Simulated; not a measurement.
# LaSiPt: further runs on the relaxed cell

This session takes LaSiPt and sets out to relax it again with other functionals.

Method: DFT PBE, scalar-relativistic, plane waves, PAW.

## Step 1: The structure to begin with

Symmetry: I4_1md, No. 109, tetragonal system. Conventional cell: a = 4.282 Å, b = 4.282 Å, c = 14.640 Å, α = 90.00°, β = 90.00°, γ = 90.00°. Around La (site symmetry 2mm) lie 6 Pt at 3.20 to 3.29 Å and 6 Si at 3.25 to 3.28 Å. Si (site symmetry 2mm) has 3 Pt at 2.46 Å and 6 La at 3.25 to 3.28 Å as nearest neighbours. Around Pt (site symmetry 2mm) lie 3 Si at 2.46 Å.

Structure file:

```xyz
6
Lattice="-2.1409 2.1409 7.3200 2.1409 -2.1409 7.3200 2.1409 2.1409 -7.3200" Properties=species:S:1:pos:R:3 pbc="T T T"
La    0.0000    0.0000    4.8307
La    2.1409    0.0000    1.1707
Si    0.0000    0.0000   10.9738
Si    2.1409    0.0000    7.3138
Pt    0.0000    0.0000   13.4314
Pt    0.0000    2.1409    2.4515
```

It goes back to an entry of the Materials Project.

It is the result of an earlier relaxation at this level (volume 22.37 Å³/atom; gap on the mesh: none (metal)).

## Step 2: Relaxing with PBEsol

Contents of input.yaml:

```yaml
crystal:
  lattice:
    - [-2.1408929066, 2.1408929066, 7.319954734]
    - [2.1408929066, -2.1408929066, 7.319954734]
    - [2.1408929066, 2.1408929066, -7.319954734]
  atoms:
    - { symbol: La, position: [0.3299667205, 0.3299667205, 0.0] }
    - { symbol: La, position: [0.0799667205, 0.5799667205, 0.5] }
    - { symbol: Si, position: [0.7495817096, 0.7495817096, 0.0] }
    - { symbol: Si, position: [0.4995817096, 0.9995817096, 0.5] }
    - { symbol: Pt, position: [0.9174505698, 0.9174505698, 0.0] }
    - { symbol: Pt, position: [0.6674505698, 0.1674505698, 0.5] }
basis:
  ecutwfc: 420
kpoints:
  mp_grid: { grid: [12, 12, 12] }
hamiltonian:
  xc: pbesol
scf:
  occupations: { method: gaussian, width: 0.1 }
output:
  forces: true
  stress: true
  eigenvalues: true
  write_density: true
  write_potential: true
  elf: true
  volumetric_format: npy
relax:
  adjacent_minimum: "off"
  f_tol: 0.005
  max_steps: 50
  cell: { stress_tol: 0.05 }
```

Started as:

```bash
$ dft run input.yaml --threads 4 --pin off --max-ram 10240MiB --backend cpu --events-out ev --progress --plain --runs-dir out
```

The log of the run:

```text
Warning: RAYON_NUM_THREADS=4 ignored (pool sized by the plan → 4); use --threads N
basis.fft_grid_basis auto: the FFT boxes are laid along the combinations [[1, -1, 0], [0, 1, 0], [1, 0, 1]] of the cell's own vectors, 6.055, 7.921 and 4.282 Å long. The dense box has 45×54×30 points. Along the cell's own vectors, as sized, it would have 54×54×54, 2.16 times as many. Of the 8 symmetry operations that the crystal satisfies within crystal.symmetry.tolerance (time reversal apart; of a slab, those that keep its plane) the dense box along the cell's own vectors carries 8, and the one as laid loses 7 of those. basis.fft_grid_basis: typed keeps the cell's own vectors: state it where this run's energies or levels are differenced outside the engine with another run's, or held beside a run that keeps those vectors. Those combinations have planes normal to reciprocal vector 3, as the cell's own vectors have. Each planar average written beside output.write_density, output.write_potential has a row for each plane of the box: 30. The volumetric files lie along those combinations, not along the cell's own vectors: a cube or XSF file states them, and fields.json those of NumPy files.
Engine: dft, x86_64-unknown-linux-gnu
Pseudopotentials: kind: paw
Pseudopotential: La, paw, valence charge 11, recommended cutoff 420 eV (normal), La.paw
Pseudopotential: Si, paw, valence charge 4, recommended cutoff 420 eV (normal), Si.paw
Pseudopotential: Pt, paw, valence charge 18, recommended cutoff 420 eV (normal), Pt.paw
Functional definition: PBEsol
  exchange = pbesol_x
  correlation = pbesol_c
Crystal: 6 atoms, lattice volume = 134.202 Å³
Basis set: ecut = 420 eV, 2593 PW (Γ), FFT grids on a1−a2, a2, a1+a3, exchange–correlation on 90×108×60 points (8 copies of the dense FFT grid, shifted against one another)
Bands: 40, of which v1, the nominal top of the filled ones, is band 33 counted from 1 (32 counted from 0)
Symmetry: 8 space group operations
Space group: I41md (ITA 109), of the structure as read, at distance tolerance 5.1e-5 Å
k-points: 163 of 1728 (time reversal used)
Non-local potential: La, projectors of the file, l = 0: 3, l = 1: 2, l = 2: 2, l = 3: 3
Non-local potential: Si, projectors of the file, l = 0: 2, l = 1: 2, l = 2: 2
Non-local potential: Pt, projectors of the file, l = 0: 3, l = 1: 2, l = 2: 2, l = 3: 1
PAW form: soft (Blöchl's): semilocal exchange-correlation on the pseudo side does not see the compensation charge
PAW frozen core: La, regenerated for the run's functional, and the local potential with it (the file was generated under x = pbe(κ = 0.804, μ = 0.2195149727645171), c = pbe(β = 0.06672455060314922))
PAW frozen core: Si, regenerated for the run's functional, and the local potential with it (the file was generated under x = pbe(κ = 0.804, μ = 0.2195149727645171), c = pbe(β = 0.06672455060314922))
PAW frozen core: Pt, regenerated for the run's functional, and the local potential with it (the file was generated under x = pbe(κ = 0.804, μ = 0.2195149727645171), c = pbe(β = 0.06672455060314922))
PAW one-centre angular grid: La, 590 points (default); XC on 64 Gauss nodes
PAW one-centre angular grid: Si, 110 points (default); XC on 64 Gauss nodes
PAW one-centre angular grid: Pt, 590 points (default); XC on 64 Gauss nodes
Initial density: superposition of atomic densities (neutral atoms: chi_scale 0, normalization atom), corrected by the library's trained network
Initial wavefunctions: pseudopotential atomic-orbital guess
Functional: x = pbesol(κ = 0.804, μ = 0.12345679012345678), c = pbesol(β = 0.046)
SCF iter   1: F=—  HF=-38340.019903 eV  |F-HF|=—  |Δ(HF+E_count)|=         —  Δρ=3.17e-3  dr2=9.07e-3  ethr=1.77e-3  ⟨swp⟩=6.8  Hψ=26870  notcnv=0
preconditioner: auto → Kerker (q_TF=auto, 2.424 Å⁻¹)  [metal: Δε(μ)=0.011 eV  Ē_g=8.381 eV  σ=0.100 eV  W_gap=0.06  n_scr=32 (ndim 8)  ℏωp=21.7 eV  f_vac=0.000  D(μ)=3.71/eV (n_scr^D=24)]
SCF iter   2: F=—  HF=-38340.020624 eV  |F-HF|=—  |Δ(HF+E_count)|=   7.21e-4  Δρ=1.87e-3  dr2=3.54e-3  ethr=1.37e-5  ⟨swp⟩=2.6  Hψ=13346  notcnv=0
SCF iter   3: F=—  HF=-38340.020531 eV  |F-HF|=—  |Δ(HF+E_count)|=   9.36e-5  Δρ=5.88e-4  dr2=6.26e-4  ethr=5.36e-6  ⟨swp⟩=2.0  Hψ=9005  notcnv=0
SCF iter   4: F=—  HF=-38340.020428 eV  |F-HF|=—  |Δ(HF+E_count)|=   1.02e-4  Δρ=2.10e-4  dr2=8.94e-5  ethr=9.49e-7  ⟨swp⟩=2.0  Hψ=9563  notcnv=0
SCF iter   5: F=—  HF=-38340.020459 eV  |F-HF|=—  |Δ(HF+E_count)|=   3.01e-5  Δρ=9.36e-5  dr2=1.77e-5  ethr=1.35e-7  ⟨swp⟩=2.0  Hψ=8867  notcnv=0
SCF iter   6: F=—  HF=-38340.020455 eV  |F-HF|=—  |Δ(HF+E_count)|=   3.21e-6  Δρ=1.66e-5  dr2=5.59e-7  ethr=2.68e-8  ⟨swp⟩=2.2  Hψ=9483  notcnv=0
SCF iter   7: F=-38340.020455 eV  HF=-38340.020455 eV  |F-HF|=2.60e-9  |Δ(HF+E_count)|=   5.90e-8  Δρ=3.43e-6  dr2=1.72e-8  ethr=1.52e-10  ⟨swp⟩=19.2  Hψ=58303  notcnv=0
SCF 1 converged in 7 iterations: F = -38340.020455 eV  dr2 = 1.72e-8
  Residual-converged pass: ⟨swp⟩=1.0  Hψ=7172  notcnv=0  max |occ|·‖R‖ = 7.1e-9 eV (tolerance 1.0e-8 eV)  dr2=1.72e-8  dr2_onsite=7.14e-10  max |Δocc| = 1.8e-10
relax step   1: F+E_penalty+E_count = -38340.02045526 eV  Δ(F+E_penalty+E_count) = +0.000e0 eV  max|allowed force component| = 1.901e-2 eV/Å  Δτ_max = 0.0000 Å  P = -3.922 GPa  Ω = 134.202 Å³  (7 SCF iters, dr2 threshold 1.00e-7 eV, accepted)
Crystal: 6 atoms, lattice volume = 126.145 Å³
Basis set: ecut = 420 eV, 2437 PW (Γ), FFT grids on a1−a2, a2, a1+a3, exchange–correlation on 90×108×60 points (8 copies of the dense FFT grid, shifted against one another)
Initial density: handed on by an earlier stage of this run
Initial wavefunctions: those handed on with the density
iter 1 solved again at ethr=4.40e-4 eV; its pass at ethr=3.10e-3 eV (dr2=2.91e-1 eV) is discarded
SCF iter   1: F=—  HF=-38340.106549 eV  |F-HF|=—  |Δ(HF+E_count)|=         —  Δρ=1.08e-2  dr2=3.06e-1  ethr=4.40e-4  ⟨swp⟩=2.0  Hψ=38350  notcnv=0
preconditioner: auto → Kerker (q_TF=auto, 2.449 Å⁻¹)  [metal: Δε(μ)=0.023 eV  Ē_g=8.503 eV  σ=0.100 eV  W_gap=0.13  n_scr=32 (ndim 8)  ℏωp=22.4 eV  f_vac=0.000  D(μ)=3.42/eV (n_scr^D=24)]
SCF iter   2: F=—  HF=-38340.049067 eV  |F-HF|=—  |Δ(HF+E_count)|=   5.75e-2  Δρ=3.07e-3  dr2=9.73e-3  ethr=4.40e-4  ⟨swp⟩=3.0  Hψ=10654  notcnv=0
SCF iter   3: F=—  HF=-38340.047847 eV  |F-HF|=—  |Δ(HF+E_count)|=   1.22e-3  Δρ=1.71e-3  dr2=3.47e-3  ethr=1.47e-5  ⟨swp⟩=1.7  Hψ=6917  notcnv=0  defer=1
SCF iter   4: F=—  HF=-38340.046960 eV  |F-HF|=—  |Δ(HF+E_count)|=   8.87e-4  Δρ=2.14e-4  dr2=9.09e-5  ethr=5.26e-6  ⟨swp⟩=2.0  Hψ=11695  notcnv=0  defer=1
SCF iter   5: F=—  HF=-38340.046982 eV  |F-HF|=—  |Δ(HF+E_count)|=   2.25e-5  Δρ=4.26e-5  dr2=4.78e-6  ethr=1.38e-7  ⟨swp⟩=2.6  Hψ=11656  notcnv=0  defer=1
SCF iter   6: F=-38340.046981 eV  HF=-38340.046981 eV  |F-HF|=1.36e-7  |Δ(HF+E_count)|=   1.07e-6  Δρ=1.27e-5  dr2=3.63e-7  ethr=9.09e-10  ⟨swp⟩=15.6  Hψ=68797  notcnv=0
SCF 2 converged in 6 iterations: F = -38340.046981 eV  dr2 = 3.63e-7
relax step   2: F+E_penalty+E_count = -38340.04698124 eV  Δ(F+E_penalty+E_count) = -2.653e-2 eV  max|allowed force component| = 3.769e-2 eV/Å  Δτ_max = 0.0049 Å  P = +3.233 GPa  Ω = 126.145 Å³  energy of the carried Pulay correction = +1.263e-3 eV  (6 SCF iters, dr2 threshold 6.00e-7 eV, accepted)
Crystal: 6 atoms, lattice volume = 129.708 Å³
Basis set: ecut = 420 eV, 2493 PW (Γ), FFT grids on a1−a2, a2, a1+a3, exchange–correlation on 90×108×60 points (8 copies of the dense FFT grid, shifted against one another)
iter 1 solved again at ethr=9.01e-5 eV; its pass at ethr=3.10e-3 eV (dr2=5.94e-2 eV) is discarded
SCF iter   1: F=—  HF=-38340.092990 eV  |F-HF|=—  |Δ(HF+E_count)|=         —  Δρ=4.80e-3  dr2=6.31e-2  ethr=9.01e-5  ⟨swp⟩=1.0  Hψ=38658  notcnv=0
preconditioner: auto → Kerker (q_TF=auto, 2.438 Å⁻¹)  [metal: Δε(μ)=0.011 eV  Ē_g=8.554 eV  σ=0.100 eV  W_gap=0.06  n_scr=32 (ndim 8)  ℏωp=22.1 eV  f_vac=0.000  D(μ)=3.52/eV (n_scr^D=24)]
SCF iter   2: F=—  HF=-38340.080882 eV  |F-HF|=—  |Δ(HF+E_count)|=   1.21e-2  Δρ=1.45e-3  dr2=2.51e-3  ethr=9.01e-5  ⟨swp⟩=2.3  Hψ=10123  notcnv=0
SCF iter   3: F=—  HF=-38340.080485 eV  |F-HF|=—  |Δ(HF+E_count)|=   3.97e-4  Δρ=7.95e-4  dr2=8.52e-4  ethr=3.80e-6  ⟨swp⟩=2.0  Hψ=7290  notcnv=0
SCF iter   4: F=—  HF=-38340.080256 eV  |F-HF|=—  |Δ(HF+E_count)|=   2.29e-4  Δρ=1.03e-4  dr2=2.22e-5  ethr=1.29e-6  ⟨swp⟩=2.0  Hψ=11181  notcnv=0
SCF iter   5: F=—  HF=-38340.080292 eV  |F-HF|=—  |Δ(HF+E_count)|=   3.64e-5  Δρ=2.75e-5  dr2=1.59e-6  ethr=3.36e-8  ⟨swp⟩=2.2  Hψ=11757  notcnv=0
SCF iter   6: F=-38340.080292 eV  HF=-38340.080292 eV  |F-HF|=1.28e-7  |Δ(HF+E_count)|=   2.75e-7  Δρ=8.78e-6  dr2=1.98e-7  ethr=9.09e-10  ⟨swp⟩=15.4  Hψ=65206  notcnv=0
SCF 3 converged in 6 iterations: F = -38340.080292 eV  dr2 = 1.98e-7
  Residual-converged pass: ⟨swp⟩=1.0  Hψ=7176  notcnv=0  max |occ|·‖R‖ = 7.0e-9 eV (tolerance 1.0e-8 eV)  dr2=1.98e-7  dr2_onsite=1.14e-8  max |Δocc| = 1.1e-10
relax step   3: F+E_penalty+E_count = -38340.08029170 eV  Δ(F+E_penalty+E_count) = -3.331e-2 eV  max|allowed force component| = 5.162e-3 eV/Å  Δτ_max = 0.0046 Å  P = -0.197 GPa  Ω = 129.708 Å³  energy of the carried Pulay correction = +6.948e-4 eV  (6 SCF iters, dr2 threshold 6.00e-7 eV, accepted)
Crystal: 6 atoms, lattice volume = 129.517 Å³
iter 1 solved again at ethr=2.44e-7 eV; its pass at ethr=3.10e-3 eV (dr2=1.61e-4 eV) is discarded
SCF iter   1: F=—  HF=-38340.080529 eV  |F-HF|=—  |Δ(HF+E_count)|=         —  Δρ=2.86e-4  dr2=2.12e-4  ethr=2.44e-7  ⟨swp⟩=2.3  Hψ=36676  notcnv=0
preconditioner: auto → Kerker (q_TF=auto, 2.438 Å⁻¹)  [metal: Δε(μ)=0.008 eV  Ē_g=8.510 eV  σ=0.100 eV  W_gap=0.04  n_scr=32 (ndim 8)  ℏωp=22.1 eV  f_vac=0.000  D(μ)=3.56/eV (n_scr^D=24)]
SCF iter   2: F=—  HF=-38340.080490 eV  |F-HF|=—  |Δ(HF+E_count)|=   3.93e-5  Δρ=9.34e-5  dr2=8.29e-6  ethr=2.44e-7  ⟨swp⟩=2.0  Hψ=8952  notcnv=0
SCF iter   3: F=—  HF=-38340.080482 eV  |F-HF|=—  |Δ(HF+E_count)|=   7.93e-6  Δρ=4.87e-5  dr2=2.87e-6  ethr=1.26e-8  ⟨swp⟩=2.0  Hψ=8757  notcnv=0
SCF iter   4: F=-38340.080481 eV  HF=-38340.080481 eV  |F-HF|=4.38e-8  |Δ(HF+E_count)|=   7.91e-7  Δρ=6.97e-6  dr2=9.10e-8  ethr=2.80e-10  ⟨swp⟩=10.7  Hψ=58183  notcnv=0
SCF 4 converged in 4 iterations: F = -38340.080481 eV  dr2 = 9.10e-8
relax step   4: F+E_penalty+E_count = -38340.08048077 eV  Δ(F+E_penalty+E_count) = -1.891e-4 eV  max|allowed force component| = 2.454e-3 eV/Å  Δτ_max = 0.0006 Å  P = -0.015 GPa  Ω = 129.517 Å³  energy of the carried Pulay correction = +7.249e-4 eV  (4 SCF iters, dr2 threshold 1.85e-7 eV, accepted)
Basis set: ecut = 420 eV, 2493 PW (Γ), FFT grids on a1−a2, a2, a1+a3, exchange–correlation on 80×108×60 points (8 copies of the dense FFT grid, shifted against one another)
Initial wavefunctions: pseudopotential atomic-orbital guess (no wavefunctions were taken with the density)
iter 1 solved again at ethr=3.78e-7 eV; its pass at ethr=3.10e-3 eV (dr2=2.49e-4 eV) is discarded
SCF iter   1: F=—  HF=-38340.079769 eV  |F-HF|=—  |Δ(HF+E_count)|=         —  Δρ=5.00e-5  dr2=6.39e-7  ethr=3.78e-7  ⟨swp⟩=3.9  Hψ=47588  notcnv=0
preconditioner: auto → Kerker (q_TF=auto, 2.438 Å⁻¹)  [metal: Δε(μ)=0.007 eV  Ē_g=8.513 eV  σ=0.100 eV  W_gap=0.04  n_scr=32 (ndim 8)  ℏωp=22.1 eV  f_vac=0.000  D(μ)=3.55/eV (n_scr^D=24)]
SCF iter   2: F=—  HF=-38340.079763 eV  |F-HF|=—  |Δ(HF+E_count)|=   6.30e-6  Δρ=2.55e-5  dr2=1.86e-7  ethr=9.69e-10  ⟨swp⟩=2.5  Hψ=12195  notcnv=0
SCF iter   3: F=—  HF=-38340.079763 eV  |F-HF|=—  |Δ(HF+E_count)|=   4.37e-8  Δρ=4.05e-6  dr2=1.70e-8  ethr=2.82e-10  ⟨swp⟩=2.0  Hψ=11719  notcnv=0
SCF iter   4: F=—  HF=-38340.079763 eV  |F-HF|=—  |Δ(HF+E_count)|=   1.16e-9  Δρ=1.12e-6  dr2=2.26e-9  ethr=2.58e-11  ⟨swp⟩=2.0  Hψ=11454  notcnv=0
SCF iter   5: F=—  HF=-38340.079763 eV  |F-HF|=—  |Δ(HF+E_count)|=  4.00e-10  Δρ=2.15e-7  dr2=9.22e-11  ethr=3.43e-12  ⟨swp⟩=2.9  Hψ=11086  notcnv=0
SCF iter   6: F=-38340.079763 eV  HF=-38340.079763 eV  |F-HF|=7.28e-12  |Δ(HF+E_count)|=  7.28e-12  Δρ=6.21e-8  dr2=7.00e-12  ethr=1.00e-12  ⟨swp⟩=12.9  Hψ=41034  notcnv=0
SCF 5 converged in 6 iterations: F = -38340.079763 eV  dr2 = 7.00e-12
relax step   5: F+E_penalty+E_count = -38340.07976294 eV  Δ(F+E_penalty+E_count) = +7.178e-4 eV  max|allowed force component| = 2.405e-3 eV/Å  Δτ_max = 0.0000 Å  P = -0.015 GPa  Ω = 129.517 Å³  stress off target by 4.48e-2 GPa  SCF on the basis re-selected at this cell (its energy is not comparable with the rows above)  (6 SCF iters)
basis re-selected at this cell: Δ(F+E_penalty+E_count) = +7.178e-4 eV, ΔP = +0.000 GPa vs the last step (what re-selecting the basis moved, of the pressure what is left beyond the Pulay correction that the steps carried, after the strain that the cell walked since its last selection, with what the two solves' SCF thresholds leave and, on support functions, any second-order correction that the steps lacked; it is no measure of the basis error at this ecutwfc). The dense FFT grid was sized anew with the basis: this SCF ran on 40×54×30 points, the steps before it on 45×54×30, so part of this shift can come from that change (see relax.cell in the input reference). This SCF's stress stands 4.48e-2 GPa from its target on what of the cell is left free (relax.cell.stress_tol is 5.00e-2 GPa) and its largest allowed force component is 2.40e-3 eV/Å (relax.f_tol is 5.00e-3 eV/Å): within both
SCF converged after 6 iterations
Free energy (F): -38340.079763 eV
Harris-Foulkes:  -38340.079763 eV  (|F-HF|=7.28e-12)
Internal energy: -38340.061992 eV  (E = F + TS)
E sigma→0 (E₀):  -38340.070878 eV
Entropy (-TS):   -0.017771 eV (-2.962 meV/atom)
Fermi energy:    13.708043 eV
--- Per-component energies (eV) ---
  E_band       = -572.233833
  E_kinetic    = 1747.707569
  E_local      = -5560.693664  (includes V_loc(G=0)·N_el)
  E_nonlocal   = 649.274795
  E_hartree    = 2155.248847
  E_xc         = -911.208361
  E_vxc        = -998.741320  (∫ρ·V_xc dr)
  E_paw        = -30289.019595  (= ΣΔE_a)
  E_vpaw       = -720.279169  (= ΣTr[D̂ρ^β])
  E_aug_tail   = 0.000393  (compensation charges beyond the density's cutoff)
  E_ewald      = -6132.348079
  E_core_change = 0.976103  (= ΣΔE_core)
  E_smearing   = -0.017771  (= −TS)
  E_closure    = -0.000000  (closes the sum)
  Σ components = -38340.079763   (vs F -38340.079763, Δ=0.00e0)
--- Forces (eV/Å), atoms counted from 1 ---
  atom   1  La     0.00000000     0.00000000    -0.00240504
  atom   2  La    -0.00000000     0.00000000    -0.00240504
  atom   3  Si    -0.00000000    -0.00000000     0.00070111
  atom   4  Si     0.00000000     0.00000000     0.00070111
  atom   5  Pt     0.00000000    -0.00000000     0.00170371
  atom   6  Pt     0.00000000     0.00000000     0.00170371
  max |Σ_I F_I| component: 4.34e-7 eV/Å
--- Stress (GPa, compression-positive) ---
        0.000660      -0.000000       0.000000
       -0.000000       0.000660      -0.000000
        0.000000       0.000000      -0.044836
  P = ⅓ Tr σ = -0.0145 GPa (-0.145 kbar)
--- Band table (eV; the first three rows and the last of 163) ---
  k-point 0: bands = ["-84.9385", "-84.9385", "-39.1885", "-39.1862", "-39.1811", "-39.1811", "-39.0178", "-39.0178", "-18.5432", "-18.5014", "-2.6900", "-2.2169", "-2.2169", "-2.1661", "-2.1661", "-2.1345", "4.1634", "5.8802", "8.4066", "8.6056", "9.2341", "9.2341", "9.7026", "9.8295", "10.1125", "10.1807", "10.1807", "10.3849", "10.8072", "13.2897", "13.2897", "13.9049", "14.0861", "14.0861", "14.2974", "14.4188", "15.8951", "15.8951", "15.9758", "16.0535"]
  k-point 1: bands = ["-84.9385", "-84.9385", "-39.1884", "-39.1863", "-39.1812", "-39.1812", "-39.0178", "-39.0178", "-18.5398", "-18.4998", "-2.6697", "-2.2505", "-2.2383", "-2.2034", "-2.1888", "-2.1281", "4.3143", "5.8833", "8.4653", "8.6520", "9.1478", "9.2939", "9.7352", "9.7758", "10.0173", "10.2164", "10.3508", "10.4065", "10.7662", "12.8230", "13.1860", "13.7474", "13.7945", "14.3369", "14.5638", "14.6187", "15.7800", "15.8781", "15.9757", "16.0388"]
  k-point 2: bands = ["-84.9385", "-84.9385", "-39.1883", "-39.1863", "-39.1814", "-39.1814", "-39.0180", "-39.0180", "-18.5304", "-18.4957", "-2.6158", "-2.3346", "-2.2937", "-2.2817", "-2.2461", "-2.1272", "4.6914", "5.8913", "8.5518", "8.7763", "8.9942", "9.4832", "9.6986", "9.7890", "10.0615", "10.2278", "10.3496", "10.4811", "10.8568", "12.3170", "12.5665", "13.2682", "13.7427", "14.3740", "14.9100", "15.1694", "15.5376", "15.8353", "15.8841", "15.9592"]
  k-point 162: bands = ["-84.9385", "-84.9385", "-39.1874", "-39.1874", "-39.1811", "-39.1811", "-39.0178", "-39.0178", "-18.5224", "-18.5224", "-2.4287", "-2.4287", "-2.2349", "-2.2349", "-2.1474", "-2.1474", "4.9321", "4.9321", "8.5053", "8.5053", "9.1414", "9.1414", "9.8621", "9.8621", "10.2438", "10.2438", "10.3041", "10.3041", "12.0155", "12.0155", "13.3096", "13.3096", "14.0732", "14.0732", "14.4733", "14.4733", "15.9049", "15.9049", "16.0643", "16.0643"]
--- Relaxed structure (4 steps of the walk, 4 accepted, 1 SCFs on fresh bases) ---
  F+E_penalty+E_count = -38340.07976294 eV   max|allowed force component| = 2.405e-3 eV/Å   (the final SCF, on the basis selected at the relaxed cell)
  cell:  # Å, volume = 129.5167 Å³
    - [-2.1149799401934266, 2.1149799401934266, 7.238579935062336]
    - [2.1149799401934266, -2.1149799401934266, 7.238579935062336]
    - [2.1149799401934266, 2.1149799401934266, -7.238579935062336]
  atoms:
    - { symbol: La, position: [0.3299145591940043, 0.3299145591940043, -3.651673007793065e-18] }
    - { symbol: La, position: [0.07991455919400424, 0.5799145591940043, 0.5] }
    - { symbol: Si, position: [0.7496020102586385, 0.7496020102586385, -8.204785496059267e-18] }
    - { symbol: Si, position: [0.49960201025863854, 0.9996020102586387, 0.5000000000000001] }
    - { symbol: Pt, position: [0.9174824304473571, 0.9174824304473571, -1.0037665355799612e-17] }
    - { symbol: Pt, position: [0.6674824304473571, 0.1674824304473572, 0.5] }
```

Run time: 2.9 min. Hardware: 4 threads of Intel Xeon at 2.70GHz, shared host; peak memory 1 GiB.

Relaxation path:

| step | energy from step 1 (eV/cell) | largest force component (eV/Å) | pressure (GPa) | volume (Å³) |
| --- | --- | --- | --- | --- |
| 1 | 0.0000 | 0.0190 | -3.92 | 134.20 |
| 2 | -0.0265 | 0.0377 | 3.23 | 126.14 |
| 3 | -0.0598 | 0.0052 | -0.20 | 129.71 |
| 4 | -0.0600 | 0.0025 | -0.01 | 129.52 |
| 5 | -0.0593 | 0.0024 | -0.01 | 129.52 |

Step 1 is the start. Step 5 repeats the geometry before it on a plane-wave basis chosen anew for that cell, so its energy need not be comparable with the rows above.

Lengths and angles in the start's conventional setting:

|  | before | after | change |
| --- | --- | --- | --- |
| a (Å) | 4.282 | 4.230 | -1.2 % |
| b (Å) | 4.282 | 4.230 | -1.2 % |
| c (Å) | 14.640 | 14.477 | -1.1 % |
| volume (Å³/atom) | 22.37 | 21.59 | -3.5 % |
| shortest distance (Å) | 2.455 | 2.426 | -1.2 % |
| space group (0.01 Å) | I4_1md | I4_1md | same |

The run keeps the 8 symmetry operations of the start, so it could not have lowered the symmetry.

Axes a, b and c in the maps are those of this run's conventional cell (a, b, c = 4.230, 4.230, 14.477 Å).

Density in a lattice plane of the grid's cell (edges 4.23 and 14.48 Å, at 0.000 of the third edge), which holds La and Si and Pt.

Ten even steps from '0' (0.04 e/Å³) to '9' (10.68 e/Å³):
```
63000003
94000004
00000000
00000000
00000000
00036300
00049400
00001000
00000000
00000000
00000000
00000000
11000001
11000001
00000000
00000000
00000000
00011100
00011100
00000000
```
Columns run along the first of these edges and rows up along the second, over one cell in 8 and 20 even steps from the bottom left corner. Atoms in the plane (fractional): La at (0.00, 0.33), La at (0.50, 0.08), Si at (0.00, 0.75), Si at (0.50, 0.50), Pt at (0.00, 0.92), Pt at (0.50, 0.67).

ELF in the same plane.

Values, 12 rows by 6 columns:
```
0.68 0.54 0.34 0.15 0.34 0.54
0.46 0.42 0.22 0.07 0.22 0.42
0.50 0.60 0.46 0.33 0.46 0.60
0.54 0.46 0.52 0.68 0.52 0.46
0.08 0.35 0.49 0.47 0.49 0.35
0.29 0.66 0.59 0.58 0.59 0.66
0.39 0.15 0.36 0.54 0.36 0.15
0.01 0.80 0.14 0.08 0.14 0.80
0.52 0.23 0.11 0.28 0.11 0.23
0.15 0.09 0.15 0.40 0.15 0.09
0.07 0.14 0.81 0.01 0.81 0.14
0.32 0.32 0.21 0.54 0.21 0.32
```
Columns run along the first of these edges and rows up along the second, over one cell in 6 and 12 even steps from the bottom left corner. Atoms in the plane (fractional): La at (0.00, 0.33), La at (0.50, 0.08), Si at (0.00, 0.75), Si at (0.50, 0.50), Pt at (0.00, 0.92), Pt at (0.50, 0.67).

Both are smooth fields of the valence electrons: close to the nuclei they are not physical.

Maxima of ELF outside the ion cores: 0.76 beside Si, off the lines to its neighbours, 1.0 Å from Si; 0.75 on the Si–Pt line, 0.9 Å from Si.

[end of part 1 of 4]
